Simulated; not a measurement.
**BrGaH2S2: a spread of methods and bases**

Aim: run BrGaH2S2 under a spread of inputs, and see what each costs and gives.

The runs use an electronic-structure code, Gaussian basis; the settings change from run to run.

## 1. The geometry

The structure was relaxed beforehand with PBE0-D4 in a triple-zeta def2 set.

SMILES `[SH][Ga]([SH])[Br]`, 6 atoms, charge 0, spin multiplicity 1.

Atoms are counted from 1 here; the program's logs count them from 0.

Bond lengths: S1–Ga2 2.188 Å, S1–H5 1.344 Å, Ga2–S3 2.188 Å, Ga2–Br4 2.276 Å, S3–H6 1.344 Å. Angles: Ga2–S1–H5 93.8°, S1–Ga2–S3 126.0°, S1–Ga2–Br4 117.0°, S3–Ga2–Br4 117.0°, Ga2–S3–H6 93.8°.

## 2. B97/cc-pVTZ

Options: charge +1, multiplicity 2, atoms shaken by 0.15 Å, a point charge of -1.00 e beside it, high accuracy.

in.yaml

```yaml
crystal:
  periodic: [false, false, false]
  atoms:
    - {symbol: S, position_ang: [-1.427846, 1.195314, -0.832966]}
    - {symbol: Ga, position_ang: [0.010072, -0.682987, -0.119313]}
    - {symbol: S, position_ang: [1.408627, -0.682031, 0.986063]}
    - {symbol: Br, position_ang: [-0.981966, -2.981456, -0.699988]}
    - {symbol: H, position_ang: [-0.232224, 1.996124, 0.148847]}
    - {symbol: H, position_ang: [1.507101, 0.634847, 0.911559]}
basis:
  gaussian: {orbitals: cc-pVTZ, point_charges: [{charge: -1.00, position_ang: [4.841, 0.670, -0.097]}]}
total_charge: 1
magnetization: {spin_polarized: true, initial_magnetization: 1}
hamiltonian: {xc: {name: B97}}
accuracy: high
```

Run with:

```
$ dft run in.yaml --threads 4 --pin off --events-out ev --progress --plain --max-ram 10444MiB
```

The log of the run:

```text
Functional definition: B97
  name "B97"
  cite "Becke, J. Chem. Phys. 107, 8554 (1997) doi:10.1063/1.475007"
  parameter cx = 0.1943
  parameter cx0 = 0.8094
  parameter cx1 = 0.5073
  parameter cx2 = 0.7481
  parameter css0 = 0.1737
  parameter css1 = 2.3487
  parameter css2 = -2.4868
  parameter cos0 = 0.9454
  parameter cos1 = 0.7471
  parameter cos2 = -4.5961
  exchange = spin_sum(e_x_unif_s*poly(b97_u_x, cx0, cx1, cx2)) + cx*exact_x
  correlation = spin_sum(e_c_pw_same_spin*poly(b97_u_same, css0, css1, css2))
      + integral(e_c_pw_opposite_spin*poly(b97_u_opposite, cos0, cos1, cos2))
2939 factors; integrals over basis functions are off by at most 4.0e-9 eV
mean field evaluation 1: about -144111.7093 eV, gradient 2.6e1 eV
mean field evaluation 2: about -144034.6556 eV, gradient 7.9e1 eV
mean field evaluation 4: about -144114.9630 eV, gradient 5.9e0 eV
mean field evaluation 8: about -144115.3644 eV, gradient 3.2e0 eV
mean field evaluation 16: about -144115.5288 eV, gradient 5.6e-2 eV
mean field evaluation 32: about -144115.5317 eV, gradient 5.4e-3 eV
mean field evaluation 64: about -144115.5317 eV, gradient 1.5e-7 eV
mean field evaluation 96: about -144115.5072 eV, gradient 2.3e-1 eV
mean field -144115.53170972 eV, -5296.1481053165 hartree, gradient 6.7e-8 eV, S^2 0.757638; 8 other end points of the search recorded, 0 dependent functions left out
reference -144115.53171178 eV, -5296.1481053919 hartree; 50, 49 occupied and 132, 133 virtual orbitals, 2939 factors
Total energy: -144115.53171178 eV, -5296.1481053919 hartree
```

Run time: 1.7 min. Hardware: 4 threads of INTEL XEON PLATINUM 8581C at 2.30GHz, shared host; peak memory 2 GiB.

⟨S²⟩ 0.758.

## 3. SVWN5/def2-SVPD

Options: atoms shaken by 0.15 Å.

in.yaml

```yaml
crystal:
  periodic: [false, false, false]
  atoms:
    - {symbol: S, position_ang: [-1.462472, 1.262906, -0.966092]}
    - {symbol: Ga, position_ang: [-0.287381, -0.603833, -0.073813]}
    - {symbol: S, position_ang: [1.542449, -0.400317, 1.379187]}
    - {symbol: Br, position_ang: [-0.957098, -2.762150, -0.963770]}
    - {symbol: H, position_ang: [-0.633851, 2.130223, -0.265054]}
    - {symbol: H, position_ang: [1.691154, 0.574666, 1.245802]}
basis:
  gaussian: {orbitals: def2-SVPD}
hamiltonian: {xc: {name: SVWN5}}
```

Same command.

The log of the run:

```text
Functional definition: SVWN5
  name "SVWN5"
  cite "Dirac, Proc. Camb. Phil. Soc. 26, 376 (1930) doi:10.1017/S0305004100016108"
  cite "Slater, Phys. Rev. 81, 385 (1951) doi:10.1103/PhysRev.81.385"
  cite "Vosko, Wilk & Nusair, Can. J. Phys. 58, 1200 (1980) doi:10.1139/p80-159"
  exchange = slater_x
  correlation = vwn5_c
1522 factors; their error is unknown
mean field evaluation 1: about -143848.4769 eV, gradient 4.6e1 eV
mean field evaluation 2: about -143831.6854 eV, gradient 9.2e1 eV
mean field evaluation 4: about -143852.6665 eV, gradient 5.3e0 eV
mean field evaluation 8: about -143852.7550 eV, gradient 1.4e-1 eV
mean field evaluation 16: about -143852.7143 eV, gradient 1.4e-4 eV
mean field -143852.71432927 eV, -5286.4897447287 hartree, gradient 2.7e-5 eV, S^2 0.000000; 0 other end points of the search recorded, 0 dependent functions left out
reference -143852.71438645 eV, -5286.4897468300 hartree; 50, 50 occupied and 99, 99 virtual orbitals, 1522 factors
Total energy: -143852.71438645 eV, -5286.4897468300 hartree
```

Run time: 0.6 s. Hardware: 4 threads of INTEL XEON PLATINUM 8581C at 2.30GHz, shared host.

## 4. RPBE/x2c-TZVPPall

Options: charge -1, multiplicity 2, relativity set to none, high accuracy.

in.yaml

```yaml
crystal:
  periodic: [false, false, false]
  atoms:
    - {symbol: S, position_ang: [-1.235507, 1.206519, -0.938350]}
    - {symbol: Ga, position_ang: [-0.254177, -0.615652, -0.227372]}
    - {symbol: S, position_ang: [1.474268, -0.707748, 1.111667]}
    - {symbol: Br, position_ang: [-1.110005, -2.597840, -0.946840]}
    - {symbol: H, position_ang: [-0.400934, 2.022851, -0.272595]}
    - {symbol: H, position_ang: [1.568455, 0.627869, 1.227389]}
basis:
  gaussian: {orbitals: x2c-TZVPPall}
total_charge: -1
magnetization: {spin_polarized: true, initial_magnetization: 1}
hamiltonian: {xc: {name: RPBE}, pseudopotentials: {relativity: none}}
accuracy: high
```

The command is unchanged.

The log of the run, cut to the lines that bear on the results:

```text
Functional definition: RPBE
  name "RPBE"
  cite "Hammer, Hansen & Nørskov, Phys. Rev. B 59, 7413 (1999) doi:10.1103/PhysRevB.59.7413"
  cite "Perdew, Burke & Ernzerhof, Phys. Rev. Lett. 77, 3865 (1996) doi:10.1103/PhysRevLett.77.3865"
[...]
3269 factors; integrals over basis functions are off by at most 3.4e-8 eV
[...]
mean field -143467.57589910 eV, -5272.3361684762 hartree, gradient 9.9e-8 eV, S^2 0.752913; 7 other end points of the search recorded, 0 dependent functions left out
reference -143467.57590215 eV, -5272.3361685885 hartree; 51, 50 occupied and 157, 158 virtual orbitals, 3269 factors
WARN: the results are in doubt because the basis set is contracted for relativity, which is off
Total energy: -143467.57590215 eV, -5272.3361685885 hartree
In doubt: the basis set is contracted for relativity, which is off
```

It took 13 s on 4 threads of INTEL XEON PLATINUM 8581C at 2.30GHz, shared host; peak memory 1.1 GiB.

⟨S²⟩ 0.753. The log holds a warning on this run.

## 5. B3LYP/6-31G

This run has atoms shaken by 0.03 Å, a point charge of 1.00 e beside it.

in.yaml

```yaml
crystal:
  periodic: [false, false, false]
  atoms:
    - {symbol: S, position_ang: [-1.216834, 1.256053, -0.950119]}
    - {symbol: Ga, position_ang: [-0.278303, -0.614138, -0.240131]}
    - {symbol: S, position_ang: [1.480208, -0.709251, 1.145723]}
    - {symbol: Br, position_ang: [-1.088141, -2.626893, -0.928088]}
    - {symbol: H, position_ang: [-0.407893, 2.059599, -0.243199]}
    - {symbol: H, position_ang: [1.553054, 0.607485, 1.209417]}
basis:
  gaussian: {orbitals: 6-31G, point_charges: [{charge: 1.00, position_ang: [4.598, 0.334, -0.098]}]}
hamiltonian: {xc: {name: B3LYP}}
output: {forces: true}
```

Same command.

The log of the run, cut to the lines that bear on the results:

```text
Functional definition: B3LYP
  name "B3LYP"
  cite "Stephens, Devlin, Chabalowski & Frisch, J. Phys. Chem. 98, 11623 (1994) doi:10.1021/j100096a001"
  cite "Becke, Phys. Rev. A 38, 3098 (1988) doi:10.1103/PhysRevA.38.3098"
  cite "Lee, Yang & Parr, Phys. Rev. B 37, 785 (1988) doi:10.1103/PhysRevB.37.785"
  cite "Vosko, Wilk & Nusair, Can. J. Phys. 58, 1200 (1980) doi:10.1139/p80-159"
[...]
865 factors; integrals over basis functions are off by at most 4.0e-4 eV
[...]
mean field -144112.24179115 eV, -5296.0272030390 hartree, gradient 4.3e-5 eV, S^2 0.000000; 0 other end points of the search recorded, 0 dependent functions left out
[...]
reference -144112.24205076 eV, -5296.0272125795 hartree; 50, 50 occupied and 38, 38 virtual orbitals, 865 factors
Total energy: -144112.24205076 eV, -5296.0272125795 hartree
Atom 0 at    -1.216834     1.256053    -0.950119 Å, force    -0.636775    -0.178773    -0.596434 eV/Å
Atom 1 at    -0.278303    -0.614138    -0.240131 Å, force    -0.469837    -0.440048    -0.266034 eV/Å
Atom 2 at     1.480208    -0.709251     1.145723 Å, force     0.867641    -1.251711    -0.029595 eV/Å
Atom 3 at    -1.088141    -2.626893    -0.928088 Å, force    -0.167100    -0.472420    -0.167857 eV/Å
Atom 4 at    -0.407893     2.059599    -0.243199 Å, force     0.498702     0.815204     0.508935 eV/Å
Atom 5 at     1.553054     0.607485     1.209417 Å, force     0.056568     1.763375     0.471514 eV/Å
Dipole moment:    -0.272147     0.474642     0.045779 e Å
```

Wall time 1.2 s (4 threads of INTEL XEON PLATINUM 8581C at 2.30GHz, shared host).

Largest force 1.826 eV/Å, dipole 2.64 D.

## 6. HSE06/cc-pVDZ

Set apart from the defaults: coordinates scaled by 0.92, D3(BJ) with three-body dispersion, the search for lower states set to off.

in.yaml

```yaml
crystal:
  periodic: [false, false, false]
  atoms:
    - {symbol: S, position_ang: [-1.136666, 1.109998, -0.863282]}
    - {symbol: Ga, position_ang: [-0.233843, -0.566400, -0.209182]}
    - {symbol: S, position_ang: [1.356326, -0.651129, 1.022734]}
    - {symbol: Br, position_ang: [-1.021205, -2.390013, -0.871093]}
    - {symbol: H, position_ang: [-0.368859, 1.861023, -0.250787]}
    - {symbol: H, position_ang: [1.442978, 0.577639, 1.129198]}
basis:
  gaussian: {orbitals: cc-pVDZ}
hamiltonian: {xc: {name: HSE06}, dispersion: d3bjatm}
scf: {lower_state_search: off}
output: {forces: true}
```

Same command.

The log of the run, cut to the lines that bear on the results:

```text
Functional definition: HSE06
  name "HSE06"
  cite "Heyd, Scuseria & Ernzerhof, J. Chem. Phys. 118, 8207 (2003) doi:10.1063/1.1564060"
  cite "Krukau, Vydrov, Izmaylov & Scuseria, J. Chem. Phys. 125, 224106 (2006) doi:10.1063/1.2404663"
  cite "Heyd & Scuseria, J. Chem. Phys. 120, 7274 (2004) doi:10.1063/1.1668634"
  cite "Ernzerhof & Perdew, J. Chem. Phys. 109, 3313 (1998) doi:10.1063/1.476928"
  cite "Perdew, Burke & Ernzerhof, Phys. Rev. Lett. 77, 3865 (1996) doi:10.1103/PhysRevLett.77.3865"
  parent pbe
[...]
  # The whole range is PBE's own exchange, as in plane waves. The composition of these papers is wPBEh.
[...]
1111 factors; integrals over basis functions are off by at most 1.1e-3 eV
75 factors; integrals over basis functions are off by at most 3.5e-7 eV
[...]
mean field -144105.65971272 eV, -5295.7853161180 hartree, gradient 5.2e-6 eV, S^2 0.000000; 0 other end points of the search recorded, 0 dependent functions left out
[...]
reference -144105.65974658 eV, -5295.7853173623 hartree; 50, 50 occupied and 50, 50 virtual orbitals, 1111 factors
Total energy: -144105.83858915 eV, -5295.7918897055 hartree
Atom 0 at    -1.136666     1.109998    -0.863282 Å, force    -4.346561     0.806361    -3.337224 eV/Å
Atom 1 at    -0.233843    -0.566400    -0.209182 Å, force     0.069744     0.159122     0.058564 eV/Å
Atom 2 at     1.356326    -0.651129     1.022734 Å, force     2.851672    -4.268175     2.078740 eV/Å
Atom 3 at    -1.021205    -2.390013    -0.871093 Å, force    -1.611476    -3.732119    -1.354822 eV/Å
Atom 4 at    -0.368859     1.861023    -0.250787 Å, force     2.573776     2.777208     2.060843 eV/Å
Atom 5 at     1.442978     0.577639     1.129198 Å, force     0.462844     4.257603     0.493899 eV/Å
Dipole moment:     0.175733     0.407198     0.147820 e Å
Checks for a lower state left out: stability, starts, cluster_reference, orbital_swaps, neighbouring_geometries, increment
```

Run time: 1.4 s. Hardware: 4 threads of INTEL XEON PLATINUM 8581C at 2.30GHz, shared host.

Largest force 5.539 eV/Å, dipole 2.25 D.

## 7. B97M-V/cc-pVTZ

Options: charge -1, multiplicity 2, atoms shaken by 0.03 Å, density fitting with cc-pVTZ-jkfit.

in.yaml

```yaml
crystal:
  periodic: [false, false, false]
  atoms:
    - {symbol: S, position_ang: [-1.203210, 1.172761, -0.904478]}
    - {symbol: Ga, position_ang: [-0.257298, -0.623356, -0.275079]}
    - {symbol: S, position_ang: [1.476271, -0.751221, 1.134426]}
    - {symbol: Br, position_ang: [-1.099981, -2.569517, -0.979424]}
    - {symbol: H, position_ang: [-0.406212, 2.063843, -0.262659]}
    - {symbol: H, position_ang: [1.546421, 0.575910, 1.205649]}
basis:
  gaussian: {orbitals: cc-pVTZ, fitting: {mean_field: cc-pVTZ-jkfit}}
total_charge: -1
magnetization: {spin_polarized: true, initial_magnetization: 1}
hamiltonian: {xc: {name: B97M-V}}
output: {forces: true}
```

The command is unchanged.

The log of the run, cut to the lines that bear on the results:

```text
Functional definition: B97M-V
  name "B97M-V"
  cite "Mardirossian & Head-Gordon, J. Chem. Phys. 142, 074111 (2015) doi:10.1063/1.4907719"
  cite "Becke, J. Chem. Phys. 107, 8554 (1997) doi:10.1063/1.475007"
  cite "Vydrov & Van Voorhis, J. Chem. Phys. 133, 244103 (2010) doi:10.1063/1.3521275"
  # Of w^i u^j: cxij and so on, Table III.
[...]
  gx(w, u) = cx00 + cx01*u + cx02*u^2 + (cx10 + cx11*u)*w
  gss(w, u) = css00 + css02*u^2 + css10*w + (css32*w^3 + css42*w^4)*u^2
  gos(w, u) = cos00 + cos01*u + cos03*u^3 + cos10*w + cos32*w^3*u^2
[...]
      + integral(e_c_pw_mod_opposite_spin*gos(b97_w_opposite, b97_u_opposite)) + vv10(b, c)
716 factors; integrals over basis functions are off by at most 7.2e-1 eV
[...]
mean field -144106.11178867 eV, -5295.8019296029 hartree, gradient 9.7e-6 eV, S^2 0.751611; 7 other end points of the search recorded, 0 dependent functions left out
[...]
reference -144106.11184492 eV, -5295.8019316699 hartree; 51, 50 occupied and 131, 132 virtual orbitals, 716 factors
Total energy: -144106.11184492 eV, -5295.8019316699 hartree
Atom 0 at    -1.203210     1.172761    -0.904478 Å, force    -1.573679     2.692476    -0.570348 eV/Å
Atom 1 at    -0.257298    -0.623356    -0.275079 Å, force     2.045104     0.034830    -0.051002 eV/Å
Atom 2 at     1.476271    -0.751221     1.134426 Å, force     0.909482    -0.346876     1.238758 eV/Å
Atom 3 at    -1.099981    -2.569517    -0.979424 Å, force    -1.375099    -2.572760    -0.653076 eV/Å
Atom 4 at    -0.406212     2.063843    -0.262659 Å, force    -0.084798    -0.119568    -0.028271 eV/Å
Atom 5 at     1.546421     0.575910     1.205649 Å, force     0.078990     0.311897     0.063939 eV/Å
Dipole moment:    -0.178498    -0.101298     0.018807 e Å
```

It took 12 s on 4 threads of INTEL XEON PLATINUM 8581C at 2.30GHz, shared host; peak memory 0.58 GiB.

Largest force 3.170 eV/Å, ⟨S²⟩ 0.752.

## 8. B2PLYP/def2-mTZVPP

This run has a point charge of 2.00 e beside it.

in.yaml

```yaml
crystal:
  periodic: [false, false, false]
  atoms:
    - {symbol: S, position_ang: [-1.235507, 1.206519, -0.938350]}
    - {symbol: Ga, position_ang: [-0.254177, -0.615652, -0.227372]}
    - {symbol: S, position_ang: [1.474268, -0.707748, 1.111667]}
    - {symbol: Br, position_ang: [-1.110005, -2.597840, -0.946840]}
    - {symbol: H, position_ang: [-0.400934, 2.022851, -0.272595]}
    - {symbol: H, position_ang: [1.568455, 0.627869, 1.227389]}
basis:
  gaussian: {orbitals: def2-mTZVPP, point_charges: [{charge: 2.00, position_ang: [4.946, -0.034, 0.406]}]}
hamiltonian: {xc: {name: B2PLYP}}
output: {forces: true}
```

Launched as before.

The log of the run, cut to the lines that bear on the results:

```text
Functional definition: B2PLYP
  name "B2PLYP"
  cite "Grimme, J. Chem. Phys. 124, 034108 (2006) doi:10.1063/1.2148954"
  cite "Becke, Phys. Rev. A 38, 3098 (1988) doi:10.1103/PhysRevA.38.3098"
  cite "Lee, Yang & Parr, Phys. Rev. B 37, 785 (1988) doi:10.1103/PhysRevB.37.785"
[...]
1229 factors; integrals over basis functions are off by at most 1.3e-3 eV
[...]
mean field -144097.93516394 eV, -5295.5014441862 hartree, gradient 5.7e-6 eV, S^2 0.000000; 0 other end points of the search recorded, 0 dependent functions left out
28 core orbitals not correlated: weight in the atoms' cores, before any rotation towards them, 1.000 or more for the frozen orbitals, at most 0.000 for the correlated occupied ones
reference -144097.93532160 eV, -5295.5014499802 hartree; 22, 22 occupied and 86, 86 virtual orbitals, 1229 factors
second order -23.71596244 eV of doubles, -0.00000000 eV of singles
[...]
Total energy: -144104.33863146 eV, -5295.7367672771 hartree
Atom 0 at    -1.235507     1.206519    -0.938350 Å, force     0.277017    -0.030760     0.145806 eV/Å
Atom 1 at    -0.254177    -0.615652    -0.227372 Å, force    -1.596357    -0.322708    -1.228778 eV/Å
Atom 2 at     1.474268    -0.707748     1.111667 Å, force     2.428339     0.309958     0.497538 eV/Å
Atom 3 at    -1.110005    -2.597840    -0.946840 Å, force     0.268568     0.114390     0.172113 eV/Å
Atom 4 at    -0.400934     2.022851    -0.272595 Å, force    -0.071906     0.179756     0.017353 eV/Å
Atom 5 at     1.568455     0.627869     1.227389 Å, force    -0.257381     0.150714     0.236801 eV/Å
Dipole moment:    -0.890731     0.344235    -0.104675 e Å
```

Run time: 3.9 s. Hardware: 4 threads of INTEL XEON PLATINUM 8581C at 2.30GHz, shared host; peak memory 0.53 GiB.

Largest force 2.498 eV/Å, dipole 4.61 D.

## 9. PBE0/def2-SVPD

Set apart from the defaults: D3(BJ) dispersion.

in.yaml, as its differences from that of step 8:

```diff
@@ -10,4 +10,4 @@
 basis:
-  gaussian: {orbitals: def2-mTZVPP, point_charges: [{charge: 2.00, position_ang: [4.946, -0.034, 0.406]}]}
-hamiltonian: {xc: {name: B2PLYP}}
+  gaussian: {orbitals: def2-SVPD}
+hamiltonian: {xc: {name: PBE0}, dispersion: d3bj}
 output: {forces: true}
```

Launched as before.

The log of the run, cut to the lines that bear on the results:

```text
Functional definition: PBE0
  name "PBE0"
  cite "Adamo & Barone, J. Chem. Phys. 110, 6158 (1999) doi:10.1063/1.478522"
  cite "Perdew, Burke & Ernzerhof, Phys. Rev. Lett. 77, 3865 (1996) doi:10.1103/PhysRevLett.77.3865"
  parent pbe
[...]
1403 factors; integrals over basis functions are off by at most 1.3e-3 eV
[...]
mean field -144087.42209248 eV, -5295.1150959360 hartree, gradient 2.3e-5 eV, S^2 0.000000; 0 other end points of the search recorded, 0 dependent functions left out
[...]
reference -144087.42213729 eV, -5295.1150975830 hartree; 50, 50 occupied and 99, 99 virtual orbitals, 1403 factors
Total energy: -144087.60168268 eV, -5295.1216957544 hartree
Atom 0 at    -1.235507     1.206519    -0.938350 Å, force    -0.185438    -0.041191    -0.144732 eV/Å
Atom 1 at    -0.254177    -0.615652    -0.227372 Å, force    -0.032071    -0.075928    -0.026974 eV/Å
Atom 2 at     1.474268    -0.707748     1.111667 Å, force     0.070795    -0.222190     0.048510 eV/Å
Atom 3 at    -1.110005    -2.597840    -0.946840 Å, force    -0.028297    -0.065378    -0.023862 eV/Å
Atom 4 at    -0.400934     2.022851    -0.272595 Å, force     0.140166     0.165075     0.113221 eV/Å
Atom 5 at     1.568455     0.627869     1.227389 Å, force     0.034845     0.239613     0.033837 eV/Å
Dipole moment:     0.177085     0.410338     0.148947 e Å
```

Wall time 2.1 s (4 threads of INTEL XEON PLATINUM 8581C at 2.30GHz, shared host); peak memory 0.48 GiB.

Largest force 0.244 eV/Å, dipole 2.26 D.

## 10. B3LYP5/cc-pVDZ

Options: atoms shaken by 0.08 Å.

in.yaml

```yaml
crystal:
  periodic: [false, false, false]
  atoms:
    - {symbol: S, position_ang: [-1.088999, 1.277974, -1.016064]}
    - {symbol: Ga, position_ang: [-0.336081, -0.752164, -0.198295]}
    - {symbol: S, position_ang: [1.513167, -0.829191, 1.110622]}
    - {symbol: Br, position_ang: [-1.000961, -2.586516, -1.004119]}
    - {symbol: H, position_ang: [-0.369790, 1.975960, -0.312306]}
    - {symbol: H, position_ang: [1.449149, 0.641513, 1.197220]}
basis:
  gaussian: {orbitals: cc-pVDZ}
hamiltonian: {xc: {name: B3LYP5}}
output: {forces: true}
```

Launched as before.

The log of the run, cut to the lines that bear on the results:

```text
Functional definition: B3LYP5
  name "B3LYP5"
  cite "Stephens, Devlin, Chabalowski & Frisch, J. Phys. Chem. 98, 11623 (1994) doi:10.1021/j100096a001"
  cite "Becke, Phys. Rev. A 38, 3098 (1988) doi:10.1103/PhysRevA.38.3098"
  cite "Lee, Yang & Parr, Phys. Rev. B 37, 785 (1988) doi:10.1103/PhysRevB.37.785"
  cite "Vosko, Wilk & Nusair, Can. J. Phys. 58, 1200 (1980) doi:10.1139/p80-159"
[...]
1112 factors; integrals over basis functions are off by at most 1.2e-3 eV
[...]
mean field -144121.29110197 eV, -5296.3597590775 hartree, gradient 1.2e-5 eV, S^2 0.000000; 0 other end points of the search recorded, 0 dependent functions left out
[...]
reference -144121.29134517 eV, -5296.3597680150 hartree; 50, 50 occupied and 50, 50 virtual orbitals, 1112 factors
Total energy: -144121.29134517 eV, -5296.3597680150 hartree
Atom 0 at    -1.088999     1.277974    -1.016064 Å, force    -2.790128    -3.584045    -2.500352 eV/Å
Atom 1 at    -0.336081    -0.752164    -0.198295 Å, force     1.592249     3.858144     1.098839 eV/Å
Atom 2 at     1.513167    -0.829191     1.110622 Å, force    -0.642994     2.376353    -0.059419 eV/Å
Atom 3 at    -1.000961    -2.586516    -1.004119 Å, force    -1.374393    -3.208564    -1.403978 eV/Å
Atom 4 at    -0.369790     1.975960    -0.312306 Å, force     2.921967     2.713706     2.857126 eV/Å
Atom 5 at     1.449149     0.641513     1.197220 Å, force     0.293300    -2.155595     0.007784 eV/Å
Dipole moment:     0.027543     0.163529     0.146649 e Å
```

Wall time 1.5 s (4 threads of INTEL XEON PLATINUM 8581C at 2.30GHz, shared host).

Largest force 5.185 eV/Å, dipole 1.06 D.

## 11. The runs in one table

```tsv
level	charge	multiplicity	geometry	functions	energy (eV)	time
B97/cc-pVTZ	1	2	shaken, point charge	182	-144115.532	1.7 min
SVWN5/def2-SVPD	0	1	shaken	149	-143852.714	0.6 s
RPBE/x2c-TZVPPall	-1	2	relaxed	208	-143467.576	13 s
B3LYP/6-31G	0	1	shaken, point charge	88	-144112.242	1.2 s
HSE06/cc-pVDZ	0	1	scaled	100	-144105.839	1.4 s
B97M-V/cc-pVTZ	-1	2	shaken	182	-144106.112	12 s
B2PLYP/def2-mTZVPP	0	1	relaxed, point charge	136	-144104.339	3.9 s
PBE0/def2-SVPD	0	1	relaxed	149	-144087.602	2.1 s
B3LYP5/cc-pVDZ	0	1	shaken	100	-144121.291	1.5 s
```

## 12. Outcome

| quantity | value |
| --- | --- |
| runs | 9 |
| quickest | SVWN5/def2-SVPD, 0.6 s |
| slowest | B97/cc-pVTZ, 1.7 min |

The runs differ in state or geometry as well as level, so their energies can't be set against each other. Run time spans a factor of 174, from SVWN5/def2-SVPD to B97/cc-pVTZ. The jobs differ in tasks and options as well as level. At the PBE0-D4/def2-TZVP geometry and in the same state, runs without warnings or point charges leave forces up to 0.24 eV/Å (PBE0/def2-SVPD), against 5.5 eV/Å where the atoms were moved.

Hardware for the timed runs behind this: 4 threads of Intel Xeon Platinum 8581C. The machines were shared with other jobs. The program was a development build.
